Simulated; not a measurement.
# TiHO+ (quintet): PBE, BLYP, r2SCAN, B97M-V, PBE0, B3LYP, wB97M-V, B2PLYP over vertical gaps between states, def2-QZVPP

Aim: run TiHO+ (quintet) with these functionals over vertical gaps between states, and hold them against the top wave-function level at the same points.

Program: an electronic-structure code, Gaussian basis. Level of theory: def2-QZVPP, all electrons in the functionals, frozen cores in the correlation of double hybrids and RPA. These are calculated values, not measurements.

The runs, in order: PBE, BLYP, r2SCAN, B97M-V, PBE0, B3LYP, wB97M-V, B2PLYP, at charge 1, quintet; charge 1, triplet; charge 1, septet.

### 1 What is computed

The geometry is a PBE0/def2-TZVP stationary point (not a proven minimum).

3 atoms, charge 1, spin multiplicity 5.

Atoms are counted from 1 here; the program's logs count them from 0.

Bond lengths: Ti1–O2 2.213 Å, O2–H3 0.979 Å. Angles: Ti1–O2–H3 135.0°.

No dispersion term is added; B97M-V, wB97M-V hold VV10 nonlocal correlation. B3LYP takes the VWN-RPA correlation.

The geometry shown and the zero of energy belong to the point charge 1, quintet. The yardstick, UCCSD(T), and other wave-function levels (R restricted, U unrestricted, valence and pair active spaces) come from earlier runs.

### 2 PBE, charge 1, quintet

Contents of in.yaml:

```yaml
crystal:
  periodic: [false, false, false]
  atoms:
    - {symbol: Ti, position_ang: [0.000000, 0.151588, -1.715051]}
    - {symbol: O, position_ang: [0.000000, 0.253835, 0.495508]}
    - {symbol: H, position_ang: [0.000000, -0.405423, 1.219543]}
basis:
  gaussian: {orbitals: "def2-QZVPP.json"}
total_charge: 1
magnetization: {spin_polarized: true, initial_magnetization: 4}
hamiltonian: {xc: {name: PBE}}
output: {orbitals: {seedname: orbitals}}
```

Launch:

```
$ dft run in.yaml --threads 2 --pin off --events-out ev --progress --plain --max-ram 24576MiB --backend cuda --devices 0, --max-vram 18GiB
```

What it wrote:

```text
Functional definition: PBE
  name "PBE"
  cite "Perdew, Burke & Ernzerhof, Phys. Rev. Lett. 77, 3865 (1996) doi:10.1103/PhysRevLett.77.3865"
  parent pbe
  parameter kappa = 0.804
  parameter beta = 0.06672455060314922
  exchange = pbe_x(kappa = kappa, mu = beta*pi^2/3)
  correlation = pbe_c(beta = beta)
712 factors; their error is unknown
mean field evaluation 1: about -25144.0543 eV, gradient 6.7e1 eV
mean field evaluation 2: about -25078.1571 eV, gradient 1.3e2 eV
mean field evaluation 4: about -25158.2171 eV, gradient 2.2e1 eV
mean field evaluation 8: about -25160.2332 eV, gradient 1.8e0 eV
mean field evaluation 16: about -25160.2472 eV, gradient 6.6e-3 eV
mean field evaluation 32: about -25160.3918 eV, gradient 3.6e-2 eV
mean field evaluation 64: about -25160.1827 eV, gradient 2.4e0 eV
mean field evaluation 96: about -25160.2472 eV, gradient 1.4e-3 eV
mean field evaluation 128: about -25160.3901 eV, gradient 8.4e-2 eV
mean field evaluation 160: about -25160.3919 eV, gradient 3.3e-2 eV
mean field evaluation 192: about -25160.2476 eV, gradient 3.2e-1 eV
mean field evaluation 224: about -25160.3346 eV, gradient 2.3e-1 eV
mean field evaluation 256: about -25159.6912 eV, gradient 1.1e1 eV
mean field evaluation 288: about -25160.3351 eV, gradient 1.6e-1 eV
mean field evaluation 320: about -25160.3891 eV, gradient 1.6e-6 eV
mean field -25160.39215665 eV, -924.6273574305 hartree, gradient 9.9e-6 eV, S^2 6.002518; 13 other end points of the search recorded, 0 dependent functions left out
reference -25160.39220639 eV, -924.6273592585 hartree; 17, 13 occupied and 163, 167 virtual orbitals, 712 factors
Total energy: -25160.39220639 eV, -924.6273592585 hartree
```

It took 58 s on 1 × H100 (card shared with other runs) with 2 threads of AMD EPYC 7R13, shared host; peak host memory 0.86 GiB.

From the report: ⟨S²⟩ of the determinant 6.003 (pure quintet: 6.00).

### 3 PBE, charge 1, triplet

in.yaml, as its differences from that of step 2:

```diff
@@ -9,3 +9,3 @@
 total_charge: 1
-magnetization: {spin_polarized: true, initial_magnetization: 4}
+magnetization: {spin_polarized: true, initial_magnetization: 2}
 hamiltonian: {xc: {name: PBE}}
```

The command is unchanged.

What it wrote (excerpt; [...] marks lines left out):

```text
Functional definition: PBE
  name "PBE"
  cite "Perdew, Burke & Ernzerhof, Phys. Rev. Lett. 77, 3865 (1996) doi:10.1103/PhysRevLett.77.3865"
  parent pbe
[...]
712 factors; their error is unknown
[...]
mean field -25162.89107819 eV, -924.7191911032 hartree, gradient 1.5e-6 eV, S^2 2.059140; 20 other end points of the search recorded, 0 dependent functions left out
reference -25162.89112424 eV, -924.7191927955 hartree; 16, 14 occupied and 164, 166 virtual orbitals, 712 factors
Total energy: -25162.89112424 eV, -924.7191927955 hartree
```

It took 73 s on 1 × H100 (card shared with other runs) with 2 threads of AMD EPYC 7R13, shared host; peak host memory 0.86 GiB.

From the report: ⟨S²⟩ of the determinant 2.059 (pure triplet: 2.00).

From charge 1, quintet: -2.499 eV.

### 4 PBE, charge 1, septet

in.yaml, as its differences from that of step 3:

```diff
@@ -9,3 +9,3 @@
 total_charge: 1
-magnetization: {spin_polarized: true, initial_magnetization: 2}
+magnetization: {spin_polarized: true, initial_magnetization: 6}
 hamiltonian: {xc: {name: PBE}}
```

Same command.

What it wrote (excerpt; [...] marks lines left out):

```text
Functional definition: PBE
  name "PBE"
  cite "Perdew, Burke & Ernzerhof, Phys. Rev. Lett. 77, 3865 (1996) doi:10.1103/PhysRevLett.77.3865"
  parent pbe
[...]
712 factors; their error is unknown
[...]
mean field -25152.04208534 eV, -924.3204979698 hartree, gradient 8.8e-6 eV, S^2 12.002484; 13 other end points of the search recorded, 0 dependent functions left out
reference -25152.04214045 eV, -924.3204999949 hartree; 18, 12 occupied and 162, 168 virtual orbitals, 712 factors
Total energy: -25152.04214045 eV, -924.3204999949 hartree
```

Run time: 30 s. Hardware: 1 × H100 (card shared with other runs) with 2 threads of AMD EPYC 7R13, shared host; peak host memory 0.86 GiB.

From the report: ⟨S²⟩ of the determinant 12.002 (pure septet: 12.00).

From charge 1, quintet: +8.350 eV.

### 5 BLYP, charge 1, quintet

in.yaml, as its differences from that of step 4:

```diff
@@ -9,4 +9,3 @@
 total_charge: 1
-magnetization: {spin_polarized: true, initial_magnetization: 6}
-hamiltonian: {xc: {name: PBE}}
-output: {orbitals: {seedname: orbitals}}
+magnetization: {spin_polarized: true, initial_magnetization: 4}
+hamiltonian: {xc: {name: BLYP}}
```

Launched as before.

What it wrote (excerpt; [...] marks lines left out):

```text
Functional definition: BLYP
  name "BLYP"
  cite "Becke, Phys. Rev. A 38, 3098 (1988) doi:10.1103/PhysRevA.38.3098"
  cite "Lee, Yang & Parr, Phys. Rev. B 37, 785 (1988) doi:10.1103/PhysRevB.37.785"
[...]
712 factors; their error is unknown
[...]
mean field -25169.32233352 eV, -924.9555353773 hartree, gradient 7.4e-6 eV, S^2 6.002466; 10 other end points of the search recorded, 0 dependent functions left out
reference -25169.32261351 eV, -924.9555456670 hartree; 17, 13 occupied and 163, 167 virtual orbitals, 712 factors
Total energy: -25169.32261351 eV, -924.9555456670 hartree
```

It took 51 s on 1 × H100 (card shared with other runs) with 2 threads of AMD EPYC 7R13, shared host; peak host memory 0.82 GiB.

From the report: ⟨S²⟩ of the determinant 6.002 (pure quintet: 6.00).

### 6 BLYP, charge 1, triplet

in.yaml, as its differences from that of step 5:

```diff
@@ -9,3 +9,3 @@
 total_charge: 1
-magnetization: {spin_polarized: true, initial_magnetization: 4}
+magnetization: {spin_polarized: true, initial_magnetization: 2}
 hamiltonian: {xc: {name: BLYP}}
```

Launched as before.

What it wrote (excerpt; [...] marks lines left out):

```text
Functional definition: BLYP
  name "BLYP"
  cite "Becke, Phys. Rev. A 38, 3098 (1988) doi:10.1103/PhysRevA.38.3098"
  cite "Lee, Yang & Parr, Phys. Rev. B 37, 785 (1988) doi:10.1103/PhysRevB.37.785"
[...]
712 factors; their error is unknown
[...]
mean field -25171.86457465 eV, -925.0489610157 hartree, gradient 5.6e-6 eV, S^2 2.041322; 20 other end points of the search recorded, 0 dependent functions left out
reference -25171.86486161 eV, -925.0489715613 hartree; 16, 14 occupied and 164, 166 virtual orbitals, 712 factors
Total energy: -25171.86486161 eV, -925.0489715613 hartree
```

Run time: 96 s. Hardware: 1 × H100 (card shared with other runs) with 2 threads of AMD EPYC 7R13, shared host; peak host memory 0.86 GiB.

From the report: ⟨S²⟩ of the determinant 2.041 (pure triplet: 2.00).

From charge 1, quintet: -2.542 eV.

### 7 BLYP, charge 1, septet

in.yaml, as its differences from that of step 6:

```diff
@@ -9,3 +9,3 @@
 total_charge: 1
-magnetization: {spin_polarized: true, initial_magnetization: 2}
+magnetization: {spin_polarized: true, initial_magnetization: 6}
 hamiltonian: {xc: {name: BLYP}}
```

Same command.

What it wrote (excerpt; [...] marks lines left out):

```text
Functional definition: BLYP
  name "BLYP"
  cite "Becke, Phys. Rev. A 38, 3098 (1988) doi:10.1103/PhysRevA.38.3098"
  cite "Lee, Yang & Parr, Phys. Rev. B 37, 785 (1988) doi:10.1103/PhysRevB.37.785"
[...]
712 factors; their error is unknown
[...]
mean field -25160.81528174 eV, -924.6429069909 hartree, gradient 2.3e-6 eV, S^2 12.002470; 13 other end points of the search recorded, 0 dependent functions left out
reference -25160.81558296 eV, -924.6429180604 hartree; 18, 12 occupied and 162, 168 virtual orbitals, 712 factors
Total energy: -25160.81558296 eV, -924.6429180604 hartree
```

It took 35 s on 1 × H100 (card shared with other runs) with 2 threads of AMD EPYC 7R13, shared host; peak host memory 0.86 GiB.

From the report: ⟨S²⟩ of the determinant 12.002 (pure septet: 12.00).

From charge 1, quintet: +8.507 eV.

### 8 r2SCAN, charge 1, quintet

in.yaml, as its differences from that of step 7:

```diff
@@ -9,3 +9,3 @@
 total_charge: 1
-magnetization: {spin_polarized: true, initial_magnetization: 6}
-hamiltonian: {xc: {name: BLYP}}
+magnetization: {spin_polarized: true, initial_magnetization: 4}
+hamiltonian: {xc: {name: r2SCAN}}
```

The command is unchanged.

What it wrote (excerpt; [...] marks lines left out):

```text
Functional definition: r2SCAN
  name "r2SCAN"
  cite "Furness, Kaplan, Ning, Perdew & Sun, J. Phys. Chem. Lett. 11, 8208 (2020) doi:10.1021/acs.jpclett.0c02405"
  cite "Furness, Kaplan, Ning, Perdew & Sun, J. Phys. Chem. Lett. 11, 9248 (2020) doi:10.1021/acs.jpclett.0c03077"
  parent r2scan
[...]
712 factors; their error is unknown
[...]
mean field -25167.22569637 eV, -924.8784853832 hartree, gradient 1.6e-6 eV, S^2 6.005065; 11 other end points of the search recorded, 0 dependent functions left out
reference -25167.22571453 eV, -924.8784860506 hartree; 17, 13 occupied and 163, 167 virtual orbitals, 712 factors
Total energy: -25167.22571453 eV, -924.8784860506 hartree
```

Run time: 37 s. Hardware: 1 × H100 (card shared with other runs) with 2 threads of AMD EPYC 7R13, shared host; peak host memory 0.87 GiB.

From the report: ⟨S²⟩ of the determinant 6.005 (pure quintet: 6.00).

### 9 r2SCAN, charge 1, triplet

in.yaml, as its differences from that of step 8:

```diff
@@ -9,3 +9,3 @@
 total_charge: 1
-magnetization: {spin_polarized: true, initial_magnetization: 4}
+magnetization: {spin_polarized: true, initial_magnetization: 2}
 hamiltonian: {xc: {name: r2SCAN}}
```

Launched as before.

What it wrote (excerpt; [...] marks lines left out):

```text
Functional definition: r2SCAN
  name "r2SCAN"
  cite "Furness, Kaplan, Ning, Perdew & Sun, J. Phys. Chem. Lett. 11, 8208 (2020) doi:10.1021/acs.jpclett.0c02405"
  cite "Furness, Kaplan, Ning, Perdew & Sun, J. Phys. Chem. Lett. 11, 9248 (2020) doi:10.1021/acs.jpclett.0c03077"
  parent r2scan
[...]
712 factors; their error is unknown
[...]
mean field -25169.28755512 eV, -924.9542572947 hartree, gradient 3.5e-6 eV, S^2 2.077452; 12 other end points of the search recorded, 0 dependent functions left out
reference -25169.28757248 eV, -924.9542579327 hartree; 16, 14 occupied and 164, 166 virtual orbitals, 712 factors
Total energy: -25169.28757248 eV, -924.9542579327 hartree
```

Run time: 65 s. Hardware: 1 × H100 (card shared with other runs) with 2 threads of AMD EPYC 7R13, shared host; peak host memory 0.86 GiB.

From the report: ⟨S²⟩ of the determinant 2.077 (pure triplet: 2.00).

From charge 1, quintet: -2.062 eV.

### 10 r2SCAN, charge 1, septet

in.yaml, as its differences from that of step 9:

```diff
@@ -9,3 +9,3 @@
 total_charge: 1
-magnetization: {spin_polarized: true, initial_magnetization: 2}
+magnetization: {spin_polarized: true, initial_magnetization: 6}
 hamiltonian: {xc: {name: r2SCAN}}
```

Launched as before.

What it wrote (excerpt; [...] marks lines left out):

```text
Functional definition: r2SCAN
  name "r2SCAN"
  cite "Furness, Kaplan, Ning, Perdew & Sun, J. Phys. Chem. Lett. 11, 8208 (2020) doi:10.1021/acs.jpclett.0c02405"
  cite "Furness, Kaplan, Ning, Perdew & Sun, J. Phys. Chem. Lett. 11, 9248 (2020) doi:10.1021/acs.jpclett.0c03077"
  parent r2scan
[...]
712 factors; their error is unknown
[...]
mean field -25158.85464715 eV, -924.5708549987 hartree, gradient 3.0e-6 eV, S^2 12.005446; 16 other end points of the search recorded, 0 dependent functions left out
reference -25158.85466902 eV, -924.5708558021 hartree; 18, 12 occupied and 162, 168 virtual orbitals, 712 factors
Total energy: -25158.85466902 eV, -924.5708558021 hartree
```

Wall time 40 s (1 × H100 (card shared with other runs) with 2 threads of AMD EPYC 7R13, shared host); peak host memory 0.87 GiB.

From the report: ⟨S²⟩ of the determinant 12.005 (pure septet: 12.00).

From charge 1, quintet: +8.371 eV.

### 11 B97M-V, charge 1, quintet

in.yaml, as its differences from that of step 10:

```diff
@@ -9,3 +9,3 @@
 total_charge: 1
-magnetization: {spin_polarized: true, initial_magnetization: 6}
-hamiltonian: {xc: {name: r2SCAN}}
+magnetization: {spin_polarized: true, initial_magnetization: 4}
+hamiltonian: {xc: {name: B97M-V}}
```

The command is unchanged.

What it wrote (excerpt; [...] marks lines left out):

```text
Functional definition: B97M-V
  name "B97M-V"
  cite "Mardirossian & Head-Gordon, J. Chem. Phys. 142, 074111 (2015) doi:10.1063/1.4907719"
  cite "Becke, J. Chem. Phys. 107, 8554 (1997) doi:10.1063/1.475007"
  cite "Vydrov & Van Voorhis, J. Chem. Phys. 133, 244103 (2010) doi:10.1063/1.3521275"
  # Of w^i u^j: cxij and so on, Table III.
[...]
  gx(w, u) = cx00 + cx01*u + cx02*u^2 + (cx10 + cx11*u)*w
  gss(w, u) = css00 + css02*u^2 + css10*w + (css32*w^3 + css42*w^4)*u^2
  gos(w, u) = cos00 + cos01*u + cos03*u^3 + cos10*w + cos32*w^3*u^2
[...]
      + integral(e_c_pw_mod_opposite_spin*gos(b97_w_opposite, b97_u_opposite)) + vv10(b, c)
712 factors; their error is unknown
[...]
mean field -25162.56635755 eV, -924.7072578398 hartree, gradient 3.3e-6 eV, S^2 6.004591; 13 other end points of the search recorded, 0 dependent functions left out
reference -25162.56642455 eV, -924.7072603021 hartree; 17, 13 occupied and 163, 167 virtual orbitals, 712 factors
Total energy: -25162.56642455 eV, -924.7072603021 hartree
```

It took 49 s on 1 × H100 (card shared with other runs) with 2 threads of AMD EPYC 7R13, shared host; peak host memory 0.94 GiB.

From the report: ⟨S²⟩ of the determinant 6.005 (pure quintet: 6.00).

### 12 B97M-V, charge 1, triplet

in.yaml, as its differences from that of step 11:

```diff
@@ -9,3 +9,3 @@
 total_charge: 1
-magnetization: {spin_polarized: true, initial_magnetization: 4}
+magnetization: {spin_polarized: true, initial_magnetization: 2}
 hamiltonian: {xc: {name: B97M-V}}
```

The command is unchanged.

What it wrote (excerpt; [...] marks lines left out):

```text
Functional definition: B97M-V
  name "B97M-V"
  cite "Mardirossian & Head-Gordon, J. Chem. Phys. 142, 074111 (2015) doi:10.1063/1.4907719"
  cite "Becke, J. Chem. Phys. 107, 8554 (1997) doi:10.1063/1.475007"
  cite "Vydrov & Van Voorhis, J. Chem. Phys. 133, 244103 (2010) doi:10.1063/1.3521275"
  # Of w^i u^j: cxij and so on, Table III.
[...]
  gx(w, u) = cx00 + cx01*u + cx02*u^2 + (cx10 + cx11*u)*w
  gss(w, u) = css00 + css02*u^2 + css10*w + (css32*w^3 + css42*w^4)*u^2
  gos(w, u) = cos00 + cos01*u + cos03*u^3 + cos10*w + cos32*w^3*u^2
[...]
      + integral(e_c_pw_mod_opposite_spin*gos(b97_w_opposite, b97_u_opposite)) + vv10(b, c)
712 factors; their error is unknown
[...]
mean field -25164.62739328 eV, -924.7829995059 hartree, gradient 6.7e-6 eV, S^2 2.074443; 12 other end points of the search recorded, 0 dependent functions left out
reference -25164.62745869 eV, -924.7830019096 hartree; 16, 14 occupied and 164, 166 virtual orbitals, 712 factors
Total energy: -25164.62745869 eV, -924.7830019096 hartree
```

Wall time 77 s (1 × H100 (card shared with other runs) with 2 threads of AMD EPYC 7R13, shared host); peak host memory 0.94 GiB.

From the report: ⟨S²⟩ of the determinant 2.074 (pure triplet: 2.00).

From charge 1, quintet: -2.061 eV.

### 13 B97M-V, charge 1, septet

in.yaml, as its differences from that of step 12:

```diff
@@ -9,3 +9,3 @@
 total_charge: 1
-magnetization: {spin_polarized: true, initial_magnetization: 2}
+magnetization: {spin_polarized: true, initial_magnetization: 6}
 hamiltonian: {xc: {name: B97M-V}}
```

Launched as before.

What it wrote (excerpt; [...] marks lines left out):

```text
Functional definition: B97M-V
  name "B97M-V"
  cite "Mardirossian & Head-Gordon, J. Chem. Phys. 142, 074111 (2015) doi:10.1063/1.4907719"
  cite "Becke, J. Chem. Phys. 107, 8554 (1997) doi:10.1063/1.475007"
  cite "Vydrov & Van Voorhis, J. Chem. Phys. 133, 244103 (2010) doi:10.1063/1.3521275"
  # Of w^i u^j: cxij and so on, Table III.
[...]
  gx(w, u) = cx00 + cx01*u + cx02*u^2 + (cx10 + cx11*u)*w
  gss(w, u) = css00 + css02*u^2 + css10*w + (css32*w^3 + css42*w^4)*u^2
  gos(w, u) = cos00 + cos01*u + cos03*u^3 + cos10*w + cos32*w^3*u^2
[...]
      + integral(e_c_pw_mod_opposite_spin*gos(b97_w_opposite, b97_u_opposite)) + vv10(b, c)
712 factors; their error is unknown
[...]
mean field -25154.22181296 eV, -924.4006014823 hartree, gradient 3.9e-6 eV, S^2 12.004832; 15 other end points of the search recorded, 0 dependent functions left out
reference -25154.22188891 eV, -924.4006042735 hartree; 18, 12 occupied and 162, 168 virtual orbitals, 712 factors
Total energy: -25154.22188891 eV, -924.4006042735 hartree
```

Run time: 88 s. Hardware: 1 × H100 (card shared with other runs) with 2 threads of AMD EPYC 7R13, shared host; peak host memory 0.94 GiB.

From the report: ⟨S²⟩ of the determinant 12.005 (pure septet: 12.00).

From charge 1, quintet: +8.345 eV.

### 14 PBE0, charge 1, quintet

in.yaml, as its differences from that of step 13:

```diff
@@ -9,3 +9,4 @@
 total_charge: 1
-magnetization: {spin_polarized: true, initial_magnetization: 6}
-hamiltonian: {xc: {name: B97M-V}}
+magnetization: {spin_polarized: true, initial_magnetization: 4}
+hamiltonian: {xc: {name: PBE0}}
+output: {orbitals: {seedname: orbitals}}
```

Same command.

What it wrote:

```text
Functional definition: PBE0
  name "PBE0"
  cite "Adamo & Barone, J. Chem. Phys. 110, 6158 (1999) doi:10.1063/1.478522"
  cite "Perdew, Burke & Ernzerhof, Phys. Rev. Lett. 77, 3865 (1996) doi:10.1103/PhysRevLett.77.3865"
  parent pbe
  parameter a = 0.25
  parameter kappa = 0.804
  parameter beta = 0.06672455060314922
  exchange = (1 - a)*pbe_x(kappa = kappa, mu = beta*pi^2/3) + a*exact_x
  correlation = pbe_c(beta = beta)
791 factors; their error is unknown
mean field evaluation 1: about -25149.5078 eV, gradient 5.7e1 eV
mean field evaluation 2: about -25135.6148 eV, gradient 8.0e1 eV
mean field evaluation 4: about -25160.5443 eV, gradient 8.5e0 eV
mean field evaluation 8: about -25160.8650 eV, gradient 3.4e-1 eV
mean field evaluation 16: about -25161.1750 eV, gradient 1.6e0 eV
mean field evaluation 32: about -25161.4279 eV, gradient 4.2e-2 eV
mean field -25161.42653176 eV, -924.6653700148 hartree, gradient 4.3e-6 eV, S^2 6.003431; 4 other end points of the search recorded, 0 dependent functions left out
reference -25161.42656798 eV, -924.6653713458 hartree; 17, 13 occupied and 163, 167 virtual orbitals, 791 factors
Total energy: -25161.42656798 eV, -924.6653713458 hartree
```

It took 13 s on 1 × H100 (card shared with other runs) with 2 threads of AMD EPYC 7R13, shared host; peak host memory 0.84 GiB.

From the report: ⟨S²⟩ of the determinant 6.003 (pure quintet: 6.00).

### 15 PBE0, charge 1, triplet

in.yaml, as its differences from that of step 14:

```diff
@@ -9,3 +9,3 @@
 total_charge: 1
-magnetization: {spin_polarized: true, initial_magnetization: 4}
+magnetization: {spin_polarized: true, initial_magnetization: 2}
 hamiltonian: {xc: {name: PBE0}}
```

Same command.

What it wrote:

```text
Functional definition: PBE0
  name "PBE0"
  cite "Adamo & Barone, J. Chem. Phys. 110, 6158 (1999) doi:10.1063/1.478522"
  cite "Perdew, Burke & Ernzerhof, Phys. Rev. Lett. 77, 3865 (1996) doi:10.1103/PhysRevLett.77.3865"
  parent pbe
  parameter a = 0.25
  parameter kappa = 0.804
  parameter beta = 0.06672455060314922
  exchange = (1 - a)*pbe_x(kappa = kappa, mu = beta*pi^2/3) + a*exact_x
  correlation = pbe_c(beta = beta)
791 factors; their error is unknown
mean field evaluation 1: about -25140.5528 eV, gradient 8.1e1 eV
mean field evaluation 2: about -24846.2187 eV, gradient 1.6e2 eV
mean field evaluation 4: about -25159.5494 eV, gradient 2.7e1 eV
mean field evaluation 8: about -25162.6778 eV, gradient 3.7e-1 eV
mean field evaluation 16: about -25163.3813 eV, gradient 5.1e-1 eV
mean field evaluation 32: about -25163.4093 eV, gradient 3.6e0 eV
mean field -25163.44129873 eV, -924.7394113353 hartree, gradient 3.2e-6 eV, S^2 2.027401; 4 other end points of the search recorded, 0 dependent functions left out
reference -25163.44133204 eV, -924.7394125592 hartree; 16, 14 occupied and 164, 166 virtual orbitals, 791 factors
Total energy: -25163.44133204 eV, -924.7394125592 hartree
```

It took 17 s on 1 × H100 (card shared with other runs) with 2 threads of AMD EPYC 7R13, shared host; peak host memory 0.84 GiB.

From the report: ⟨S²⟩ of the determinant 2.027 (pure triplet: 2.00).

From charge 1, quintet: -2.015 eV.

(Part 1 of 2 ends here.)
